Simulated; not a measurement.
**ReCl6: a trial structure relaxed**

Where does ReCl6 go from the start given, CaB6 type (Pm-3m, No. 221)?

Computed with an electronic-structure code (DFT PBE, scalar-relativistic, plane waves, PAW, unless a step's input says otherwise).

## (1) The system as given

Symmetry: Pm-3m, No. 221, cubic system. The conventional cell has a = 5.662 Å, b = 5.662 Å, c = 5.662 Å, α = 90.00°, β = 90.00°, γ = 90.00°. Re (site symmetry m-3m) has 24 Cl at 4.16 Å as nearest neighbours. Cl (site symmetry 4mm) is surrounded by 5 Cl at 2.26 to 2.40 Å.

Structure file:

```
Re Cl
1.0
     5.66219    0.00000    0.00000
     0.00000    5.66219    0.00000
     0.00000    0.00000    5.66219
Re Cl
1 6
Direct
  0.00000 0.00000 0.00000
  0.50000 0.50000 0.20000
  0.50000 0.50000 0.80000
  0.20000 0.50000 0.50000
  0.80000 0.50000 0.50000
  0.50000 0.20000 0.50000
  0.50000 0.80000 0.50000
```

This is candidate A: CaB6 type (Pm-3m, No. 221).

## (2) Probe: one point at the start (candidate A)

Input file input.yaml:

```yaml
crystal:
  lattice:
    - [5.6621854551, 0.0, 0.0]
    - [0.0, 5.6621854551, 0.0]
    - [0.0, 0.0, 5.6621854551]
  atoms:
    - { symbol: Re, position: [0.0, 0.0, 0.0], spin: 1.0 }
    - { symbol: Cl, position: [0.5, 0.5, 0.2] }
    - { symbol: Cl, position: [0.5, 0.5, 0.8] }
    - { symbol: Cl, position: [0.2, 0.5, 0.5] }
    - { symbol: Cl, position: [0.8, 0.5, 0.5] }
    - { symbol: Cl, position: [0.5, 0.2, 0.5] }
    - { symbol: Cl, position: [0.5, 0.8, 0.5] }
basis:
  ecutwfc: 420
kpoints:
  mp_grid: { grid: [4, 4, 4] }
hamiltonian:
  xc: pbe
scf:
  occupations: { method: gaussian, width: 0.1 }
  lower_state_search: "off"
output:
  forces: true
  stress: true
  eigenvalues: true
  populations: true
magnetization:
  spin_polarized: true
```

On the command line:

```bash
dft run input.yaml --threads 1 --pin off --max-ram 2560MiB --backend cpu --events-out ev --progress --plain --runs-dir out
```

The log of the run (excerpt; [...] marks lines left out):

```text
[...]
SCF converged after 12 iterations
Magnetization: 5.7704 μB (31.3852 up, 25.6148 down)
Absolute magnetization: 5.7755 μB (∫|ρ↑−ρ↓|, with the PAW one-centre terms)
Spin contamination: 0.0886 ħ² per cell (⟨S²⟩ above its minimum at these occupations)
[...]
Free energy (F): -17328.701082 eV
[...]
E sigma→0 (E₀):  -17328.692495 eV
Entropy (-TS):   -0.017174 eV (-2.453 meV/atom)
Fermi energy:    4.982288 eV
[...]
--- Forces (eV/Å), atoms counted from 1 ---
  atom   1  Re    -0.00000000     0.00000000     0.00000000
  atom   2  Cl    -0.00000000     0.00000000    -5.67327203
  atom   3  Cl    -0.00000000    -0.00000000     5.67327203
  atom   4  Cl    -5.67327203    -0.00000000     0.00000000
  atom   5  Cl     5.67327203     0.00000000     0.00000000
  atom   6  Cl     0.00000000    -5.67327203     0.00000000
  atom   7  Cl    -0.00000000     5.67327203     0.00000000
[...]
--- Stress (GPa, compression-positive) ---
       21.504696       0.000000       0.000000
        0.000000      21.504696       0.000000
        0.000000       0.000000      21.504696
  P = ⅓ Tr σ = 21.5047 GPa (215.047 kbar)
--- Band table (eV; the first three rows and the last of 20) ---
[...]
--- Löwdin populations: 7 sites ---
  site symbol       q [e]    m [muB]
     0     Re     14.4081     5.5658
     1     Cl      7.0026     0.0300
     2     Cl      7.0026     0.0300
     3     Cl      7.0026     0.0300
     4     Cl      7.0026     0.0300
     5     Cl      7.0026     0.0300
     6     Cl      7.0026     0.0300
  spilling = 0.010111 (of n_electrons = 57.000000)
```

It took 13 s on 1 thread of Arm Neoverse V1, shared host; peak memory 0.46 GiB.

By site:

```tsv
atom	moment in the atom's sphere (μB)	Löwdin electrons
Re1	5.30	14.41
Cl2	0.03	7.00
Cl3	0.03	7.00
Cl4	0.03	7.00
Cl5	0.03	7.00
Cl6	0.03	7.00
Cl7	0.03	7.00
```

The Löwdin counts miss 0.58 of the 57 electrons, which the atomic orbitals do not span, so they are no charges.

The probe gives pressure 21.5 GPa, largest force 5.67 eV/Å, gap on this mesh none (metal). With stress or forces this large, a rough relaxation on a coarse mesh goes ahead of the careful one.

## (3) Rough relaxation on the coarse mesh (candidate A)

input.yaml: that of step 2 with these lines changed.

```diff
@@ -6,3 +6,3 @@
   atoms:
-    - { symbol: Re, position: [0.0, 0.0, 0.0], spin: 1.0 }
+    - { symbol: Re, position: [0.0, 0.0, 0.0], spin: 5.83 }
     - { symbol: Cl, position: [0.5, 0.5, 0.2] }
@@ -29 +29,6 @@
   spin_polarized: true
+relax:
+  adjacent_minimum: "off"
+  f_tol: 0.04
+  max_steps: 70
+  cell: { stress_tol: 0.4 }
```

On the command line:

```bash
dft run input.yaml --threads 1 --pin off --max-ram 2560MiB --backend cpu --events-out ev --progress --plain --runs-dir out
```

The log of the run:

```text
Warning: RAYON_NUM_THREADS=1 ignored (pool sized by the plan → 1); use --threads N
Engine: dft, aarch64-unknown-linux-gnu
Pseudopotentials: kind: paw
Pseudopotential: Re, paw, valence charge 15, recommended cutoff 420 eV (normal), Re.paw
Pseudopotential: Cl, paw, valence charge 7, recommended cutoff 420 eV (normal), Cl.paw
Functional definition: PBE
  parameter kappa = 0.804
  parameter beta = 0.06672455060314922
  exchange = pbe_x(kappa = kappa, mu = beta*pi^2/3)
  correlation = pbe_c(beta = beta)
Crystal: 7 atoms, lattice volume = 181.532 Å³
Basis set: ecut = 420 eV, 3575 PW (Γ), exchange–correlation on 80×80×80 points (8 copies of the dense FFT grid, shifted against one another)
Bands: 39, of which v1, the nominal top of the filled ones, is band 29 counted from 1 (28 counted from 0)
Symmetry: 48 space group operations
Space group: Pm-3m (ITA 221), of the structure as read, at distance tolerance 5.7e-5 Å
Magnetic group: BNS 221.92 (UNI 1594), of the structure as read, at distance tolerance 5.7e-5 Å
k-points: 10 of 64
Non-local potential: Re, projectors of the file, l = 0: 3, l = 1: 2, l = 2: 2, l = 3: 1
Non-local potential: Cl, projectors of the file, l = 0: 2, l = 1: 2, l = 2: 2
PAW form: soft (Blöchl's): semilocal exchange-correlation on the pseudo side does not see the compensation charge
PAW one-centre angular grid: Re, 590 points (default); XC on 64 Gauss nodes
PAW one-centre angular grid: Cl, 110 points (default); XC on 64 Gauss nodes
Starting moments: Σ|m| = 5.83 μB on 1 of 7 sites
Initial wavefunctions: pseudopotential atomic-orbital guess
Functional: x = pbe(κ = 0.804, μ = 0.2195149727645171), c = pbe(β = 0.06672455060314922)
SCF iter   1: F=—  HF=-17345.080349 eV  |F-HF|=—  |Δ(HF+E_count)|=         —  Δρ=1.67e-1 (↑5.22e-2 ↓1.67e-1)  dr2=1.99e2  dr2_m=1.37e1  M=0.075 μB ∫|m|=0.454 μB  β_m=0.30  ethr=3.10e-3  ⟨swp⟩=8.2  Hψ=3336  notcnv=0
preconditioner: auto → Kerker (q_TF=auto, 2.249 Å⁻¹)  [metal: Δε(μ)=0.075 eV  Ē_g=9.582 eV  σ=0.100 eV  W_gap=0.36  n_scr=32 (ndim 8)  ℏωp=19.3 eV  f_vac=0.076  D(μ)=5.75/eV (n_scr^D=32)]
spin=Collinear: Kerker preconditioning applied to the charge; magnetization (m = ρ↑ − ρ↓) channel mixes plain (no charge-response kernel on spin).
SCF iter   2: F=—  HF=-17327.822158 eV  |F-HF|=—  |Δ(HF+E_count)|=    1.73e1  Δρ=4.01e-2 (↑4.01e-2 ↓3.20e-2)  dr2=2.15e0  dr2_m=1.80e0  M=4.923 μB ∫|m|=5.019 μB  β_m=1.00  ethr=3.10e-3  ⟨swp⟩=3.1  Hψ=1829  notcnv=0  defer=54
SCF iter   3: F=—  HF=-17328.829930 eV  |F-HF|=—  |Δ(HF+E_count)|=    1.01e0  Δρ=1.27e-2 (↑1.25e-2 ↓1.27e-2)  dr2=1.01e0  dr2_m=6.48e-2  M=5.754 μB ∫|m|=5.754 μB  β_m=1.00  ethr=3.10e-3  ⟨swp⟩=2.0  Hψ=1322  notcnv=0  defer=54
SCF iter   4: F=—  HF=-17328.780020 eV  |F-HF|=—  |Δ(HF+E_count)|=   4.99e-2  Δρ=5.41e-3 (↑4.77e-3 ↓5.41e-3)  dr2=3.16e-1  dr2_m=1.41e-3  M=5.860 μB ∫|m|=5.862 μB  β_m=1.00  ethr=1.76e-3  ⟨swp⟩=2.6  Hψ=1313  notcnv=0  defer=54
SCF iter   5: F=—  HF=-17328.702823 eV  |F-HF|=—  |Δ(HF+E_count)|=   7.72e-2  Δρ=1.84e-3 (↑1.84e-3 ↓1.57e-3)  dr2=1.97e-2  dr2_m=8.35e-4  M=5.792 μB ∫|m|=5.797 μB  β_m=0.30  ethr=5.54e-4  ⟨swp⟩=2.8  Hψ=1372  notcnv=0  defer=54
Mixer restart at iter 5: flushing history
spin-set hold released at iteration 5 (site moments contracting): the magnetisation degrees of freedom join the quasi-Newton model from the next iteration; the mixer history was flushed
SCF iter   6: F=—  HF=-17328.701506 eV  |F-HF|=—  |Δ(HF+E_count)|=   1.32e-3  Δρ=1.41e-3 (↑1.41e-3 ↓1.21e-3)  dr2=1.11e-2  dr2_m=5.34e-4  M=5.782 μB ∫|m|=5.787 μB  β_m=0.65  ethr=3.46e-5  ⟨swp⟩=1.0  Hψ=839  notcnv=0  defer=54
SCF iter   7: F=—  HF=-17328.701060 eV  |F-HF|=—  |Δ(HF+E_count)|=   4.47e-4  Δρ=3.24e-4 (↑2.48e-4 ↓3.24e-4)  dr2=1.36e-3  dr2_m=2.76e-5  M=5.759 μB ∫|m|=5.764 μB  β_m=0.82  ethr=1.95e-5  ⟨swp⟩=3.0  Hψ=1379  notcnv=0  defer=54
SCF iter   8: F=—  HF=-17328.701078 eV  |F-HF|=—  |Δ(HF+E_count)|=   1.83e-5  Δρ=1.77e-4 (↑9.83e-5 ↓1.77e-4)  dr2=1.90e-4  dr2_m=1.11e-5  M=5.771 μB ∫|m|=5.776 μB  β_m=0.91  ethr=2.39e-6  ⟨swp⟩=2.8  Hψ=1192  notcnv=0  defer=54
SCF iter   9: F=—  HF=-17328.701146 eV  |F-HF|=—  |Δ(HF+E_count)|=   6.83e-5  Δρ=6.40e-5 (↑4.57e-5 ↓6.40e-5)  dr2=5.08e-5  dr2_m=4.45e-7  M=5.770 μB ∫|m|=5.775 μB  β_m=0.96  ethr=3.33e-7  ⟨swp⟩=2.4  Hψ=1010  notcnv=0  defer=54
SCF iter  10: F=—  HF=-17328.701070 eV  |F-HF|=—  |Δ(HF+E_count)|=   7.66e-5  Δρ=1.73e-5 (↑1.73e-5 ↓1.70e-5)  dr2=5.64e-6  dr2_m=4.16e-9  M=5.770 μB ∫|m|=5.775 μB  β_m=0.98  ethr=8.91e-8  ⟨swp⟩=2.0  Hψ=1021  notcnv=0  defer=54
SCF iter  11: F=—  HF=-17328.701080 eV  |F-HF|=—  |Δ(HF+E_count)|=   1.05e-5  Δρ=5.33e-6 (↑4.81e-6 ↓5.33e-6)  dr2=3.96e-7  dr2_m=1.90e-9  M=5.770 μB ∫|m|=5.775 μB  β_m=0.99  ethr=9.89e-9  ⟨swp⟩=2.0  Hψ=1034  notcnv=0  defer=54
SCF iter  12: F=-17328.701082 eV  HF=-17328.701082 eV  |F-HF|=7.44e-8  |Δ(HF+E_count)|=   1.41e-6  Δρ=2.11e-6 (↑1.54e-6 ↓2.11e-6)  dr2=4.75e-8  dr2_m=1.45e-9  M=5.770 μB ∫|m|=5.776 μB  ethr=1.75e-10  ⟨swp⟩=12.2  Hψ=3581  notcnv=0
SCF 1 converged in 12 iterations: F = -17328.701082 eV  dr2 = 4.75e-8
relax step   1: F+E_penalty+E_count = -17328.70108186 eV  Δ(F+E_penalty+E_count) = +0.000e0 eV  max|allowed force component| = 5.673e0 eV/Å  Δτ_max = 0.0000 Å  P = +21.505 GPa  Ω = 181.532 Å³  (12 SCF iters, dr2 threshold 1.00e-7 eV, accepted)
[... from here on, the SCF cycles and remarks between the steps are left out ...]
relax step   2: F+E_penalty+E_count = -17333.03261238 eV  Δ(F+E_penalty+E_count) = -4.332e0 eV  max|allowed force component| = 3.026e0 eV/Å  Δτ_max = 0.0643 Å  P = +10.528 GPa  Ω = 209.420 Å³  energy of the carried Pulay correction = -2.309e-3 eV  (11 SCF iters, dr2 threshold 7.00e-7 eV, accepted)
relax step   3: F+E_penalty+E_count = -17335.43503060 eV  Δ(F+E_penalty+E_count) = -2.402e0 eV  max|allowed force component| = 1.449e0 eV/Å  Δτ_max = 0.0757 Å  P = +4.430 GPa  Ω = 239.999 Å³  energy of the carried Pulay correction = -4.493e-3 eV  (9 SCF iters, dr2 threshold 7.00e-7 eV, accepted)
relax step   4: F+E_penalty+E_count = -17336.44535467 eV  Δ(F+E_penalty+E_count) = -1.010e0 eV  max|allowed force component| = 4.497e-1 eV/Å  Δτ_max = 0.0710 Å  P = +1.941 GPa  Ω = 269.973 Å³  energy of the carried Pulay correction = -6.352e-3 eV  (10 SCF iters, dr2 threshold 7.00e-7 eV, accepted)
relax step   5: F+E_penalty+E_count = -17336.72465254 eV  Δ(F+E_penalty+E_count) = -2.793e-1 eV  max|allowed force component| = 2.278e-1 eV/Å  Δτ_max = 0.0424 Å  P = -0.158 GPa  Ω = 307.027 Å³  energy of the carried Pulay correction = -8.346e-3 eV  (11 SCF iters, dr2 threshold 7.00e-7 eV, accepted)
relax step   6: F+E_penalty+E_count = -17336.73334949 eV  Δ(F+E_penalty+E_count) = -8.697e-3 eV  max|allowed force component| = 7.674e-4 eV/Å  Δτ_max = 0.0119 Å  P = -0.009 GPa  Ω = 309.037 Å³  energy of the carried Pulay correction = -8.446e-3 eV  (10 SCF iters, dr2 threshold 7.00e-7 eV, accepted)
relax step   7: F+E_penalty+E_count = -17336.92870816 eV  Δ(F+E_penalty+E_count) = -1.954e-1 eV  max|allowed force component| = 7.434e-3 eV/Å  Δτ_max = 0.0000 Å  P = +0.904 GPa  Ω = 309.037 Å³  stress off target by 9.04e-1 GPa  SCF on the basis re-selected at this cell (its energy is not comparable with the rows above)  (9 SCF iters)
relax step   8: F+E_penalty+E_count = -17337.04798354 eV  Δ(F+E_penalty+E_count) = -1.193e-1 eV  max|allowed force component| = 1.706e-1 eV/Å  Δτ_max = 0.0285 Å  P = +0.072 GPa  Ω = 347.158 Å³  energy of the carried Pulay correction = -2.569e-3 eV  (10 SCF iters, dr2 threshold 7.00e-7 eV, accepted)
relax step   9: F+E_penalty+E_count = -17337.07245070 eV  Δ(F+E_penalty+E_count) = -2.447e-2 eV  max|allowed force component| = 7.805e-2 eV/Å  Δτ_max = 0.0249 Å  P = -0.013 GPa  Ω = 371.252 Å³  energy of the carried Pulay correction = -4.937e-3 eV  (10 SCF iters, dr2 threshold 7.00e-7 eV, accepted)
relax step  10: F+E_penalty+E_count = -17337.07477710 eV  Δ(F+E_penalty+E_count) = -2.326e-3 eV  max|allowed force component| = 1.266e-2 eV/Å  Δτ_max = 0.0109 Å  P = -0.002 GPa  Ω = 381.434 Å³  energy of the carried Pulay correction = -5.904e-3 eV  (8 SCF iters, dr2 threshold 3.81e-7 eV, accepted)
relax step  11: F+E_penalty+E_count = -17337.08021985 eV  Δ(F+E_penalty+E_count) = -5.443e-3 eV  max|allowed force component| = 1.294e-2 eV/Å  Δτ_max = 0.0000 Å  P = +0.009 GPa  Ω = 381.434 Å³  stress off target by 9.23e-3 GPa  SCF on the basis re-selected at this cell (its energy is not comparable with the rows above)  (7 SCF iters)
basis re-selected at this cell: Δ(F+E_penalty+E_count) = -5.443e-3 eV, ΔP = +0.011 GPa vs the last step (what re-selecting the basis moved, of the pressure what is left beyond the Pulay correction that the steps carried, after the strain that the cell walked since its last selection, with what the two solves' SCF thresholds leave and, on support functions, any second-order correction that the steps lacked; it is no measure of the basis error at this ecutwfc). The dense FFT grid was sized anew with the basis: this SCF ran on 50×50×50 points, the steps before it on 48×48×48, so part of this shift can come from that change (see relax.cell in the input reference). This SCF's stress stands 9.23e-3 GPa from its target on what of the cell is left free (relax.cell.stress_tol is 4.00e-1 GPa) and its largest allowed force component is 1.29e-2 eV/Å (relax.f_tol is 4.00e-2 eV/Å): within both
SCF converged after 7 iterations
Magnetization: 5.3684 μB (31.1842 up, 25.8158 down)
Absolute magnetization: 5.3750 μB (∫|ρ↑−ρ↓|, with the PAW one-centre terms)
Spin contamination: 0.0556 ħ² per cell (⟨S²⟩ above its minimum at these occupations)
Per-site moments (μB) at R_I (Å): [(5.314308388956574, 2.1574637694191847), (0.0002747845665161147, 0.8483990420254613), (0.00027478456651611584, 0.8483990420254613), (0.0002747845665161045, 0.8483990420254606), (0.0002747845665161132, 0.8483990420254606), (0.00027478456651604065, 0.8483990420254606), (0.0002747845665160952, 0.8483990420254606)]
Free energy (F): -17337.080220 eV
Harris-Foulkes:  -17337.080220 eV  (|F-HF|=6.95e-9)
Internal energy: -17337.044513 eV  (E = F + TS)
E sigma→0 (E₀):  -17337.062366 eV
Entropy (-TS):   -0.035707 eV (-5.101 meV/atom)
Fermi energy:    -0.507351 eV
--- Per-component energies (eV) ---
  E_band       = -758.411540
  E_kinetic    = 1485.378063
  E_local      = -4607.389365  (includes V_loc(G=0)·N_el)
  E_nonlocal   = 231.402814
  E_hartree    = 1637.560626
  E_xc         = -1031.748075
  E_vxc        = -1016.107967  (∫ρ·V_xc dr)
  E_paw        = -12616.068315  (= ΣΔE_a)
  E_vpaw       = -126.815889  (= ΣTr[D̂ρ^β])
  E_aug_tail   = 0.000470  (compensation charges beyond the density's cutoff)
  E_ewald      = -2436.180731
  E_smearing   = -0.035707  (= −TS)
  E_closure    = 0.000000  (closes the sum)
  Σ components = -17337.080220   (vs F -17337.080220, Δ=0.00e0)
--- Forces (eV/Å), atoms counted from 1 ---
  atom   1  Re    -0.00000000    -0.00000000     0.00000000
  atom   2  Cl     0.00000000    -0.00000000    -0.01294230
  atom   3  Cl    -0.00000000     0.00000000     0.01294230
  atom   4  Cl    -0.01294230    -0.00000000    -0.00000000
  atom   5  Cl     0.01294230     0.00000000     0.00000000
  atom   6  Cl    -0.00000000    -0.01294230     0.00000000
  atom   7  Cl     0.00000000     0.01294230    -0.00000000
  max |Σ_I F_I| component: 8.38e-18 eV/Å
--- Stress (GPa, compression-positive) ---
        0.009233       0.000000       0.000000
        0.000000       0.009233       0.000000
        0.000000       0.000000       0.009233
  P = ⅓ Tr σ = 0.0092 GPa (0.092 kbar)
--- Band table (eV; the first three rows and the last of 20) ---
  k-point 0 ↑: bands = ["-81.9770", "-44.1250", "-44.1250", "-44.1250", "-18.1754", "-18.0711", "-18.0711", "-14.4303", "-14.4303", "-14.4303", "-7.4217", "-6.5131", "-6.5131", "-4.8676", "-4.8676", "-4.8676", "-4.7214", "-4.7214", "-4.7214", "-2.8721", "-2.8721", "-2.8721", "-2.7697", "-2.7697", "-2.7449", "-2.7449", "-2.7449", "-2.7350", "-1.9736", "-1.9736", "-1.9736", "0.3065", "0.3065", "0.3065", "2.9296", "2.9296", "2.9296", "4.0870", "5.0707"]
[... 3 lines left out ...]
--- Relaxed structure (9 steps of the walk, 9 accepted, 2 SCFs on fresh bases) ---
  F+E_penalty+E_count = -17337.08021985 eV   max|allowed force component| = 1.294e-2 eV/Å   (the final SCF, on the basis selected at the relaxed cell)
  cell:  # Å, volume = 381.4343 Å³
    - [7.252257806120676, 4.6543306989358195e-33, -1.316052128664611e-33]
    - [3.627168061929294e-33, 7.252257806120676, 5.135813185032629e-34]
    - [-1.316052128664611e-33, 5.135813185032629e-34, 7.252257806120678]
  atoms:
    - { symbol: Re, position: [2.4509596017054792e-18, 2.1008225157475524e-18, 7.002741719158519e-19] }
    - { symbol: Cl, position: [0.5, 0.5, 0.1417989407815139] }
    - { symbol: Cl, position: [0.5, 0.5, 0.8582010592184862] }
    - { symbol: Cl, position: [0.1417989407815139, 0.5, 0.5] }
    - { symbol: Cl, position: [0.8582010592184863, 0.5, 0.5] }
    - { symbol: Cl, position: [0.5, 0.1417989407815139, 0.5] }
    - { symbol: Cl, position: [0.5, 0.8582010592184863, 0.5] }
--- Löwdin populations: 7 sites ---
  site symbol       q [e]    m [muB]
     0     Re     14.6206     5.3569
     1     Cl      7.0196     0.0004
     2     Cl      7.0196     0.0004
     3     Cl      7.0196     0.0004
     4     Cl      7.0196     0.0004
     5     Cl      7.0196     0.0004
     6     Cl      7.0196     0.0004
  spilling = 0.004589 (of n_electrons = 57.000000)
```

It took 2.6 min on 1 thread of Arm Neoverse V1, shared host; peak memory 0.69 GiB.

Step by step:

| step | E - E(step 1) (eV/cell) | largest force component (eV/Å) | pressure (GPa) | volume (Å³) |
| --- | --- | --- | --- | --- |
| 1 | 0.0000 | 5.6733 | 21.50 | 181.53 |
| 2 | -4.3315 | 3.0263 | 10.53 | 209.42 |
| 3 | -6.7339 | 1.4488 | 4.43 | 240.00 |
| 4 | -7.7443 | 0.4497 | 1.94 | 269.97 |
| 5 | -8.0236 | 0.2278 | -0.16 | 307.03 |
| 6 | -8.0323 | 0.0008 | -0.01 | 309.04 |
| 7 | -8.2276 | 0.0074 | 0.90 | 309.04 |
| 8 | -8.3469 | 0.1706 | 0.07 | 347.16 |
| 9 | -8.3714 | 0.0781 | -0.01 | 371.25 |
| 10 | -8.3737 | 0.0127 | 0.00 | 381.43 |
| 11 | -8.3791 | 0.0129 | 0.01 | 381.43 |

Step 1 is the start. Steps 7, 11 each repeat the geometry before them on a plane-wave basis chosen anew, so the energy can jump there without any move.

|  | before | after | change |
| --- | --- | --- | --- |
| a (Å) | 5.662 | 7.252 | +28.1 % |
| b (Å) | 5.662 | 7.252 | +28.1 % |
| c (Å) | 5.662 | 7.252 | +28.1 % |
| volume (Å³/atom) | 25.93 | 54.49 | +110.1 % |
| shortest distance (Å) | 2.265 | 2.057 | -9.2 % |
| space group (0.01 Å) | Pm-3m | Pm-3m | same |

The end holds layers, chains or molecules that no bond joins, and this functional has no dispersion term, so the space between them comes out too large.

Forces and stress were held to the start's 48 operations: a distortion of lower symmetry was not tested.

By site:

```tsv
atom	moment in the atom's sphere (μB)	Löwdin electrons
Re1	5.31	14.62
Cl2	0.00	7.02
Cl3	0.00	7.02
Cl4	0.00	7.02
Cl5	0.00	7.02
Cl6	0.00	7.02
Cl7	0.00	7.02
```

The Löwdin counts miss 0.26 of the 57 electrons, which the atomic orbitals do not span, so they are no charges.

[end of part 1 of 2]
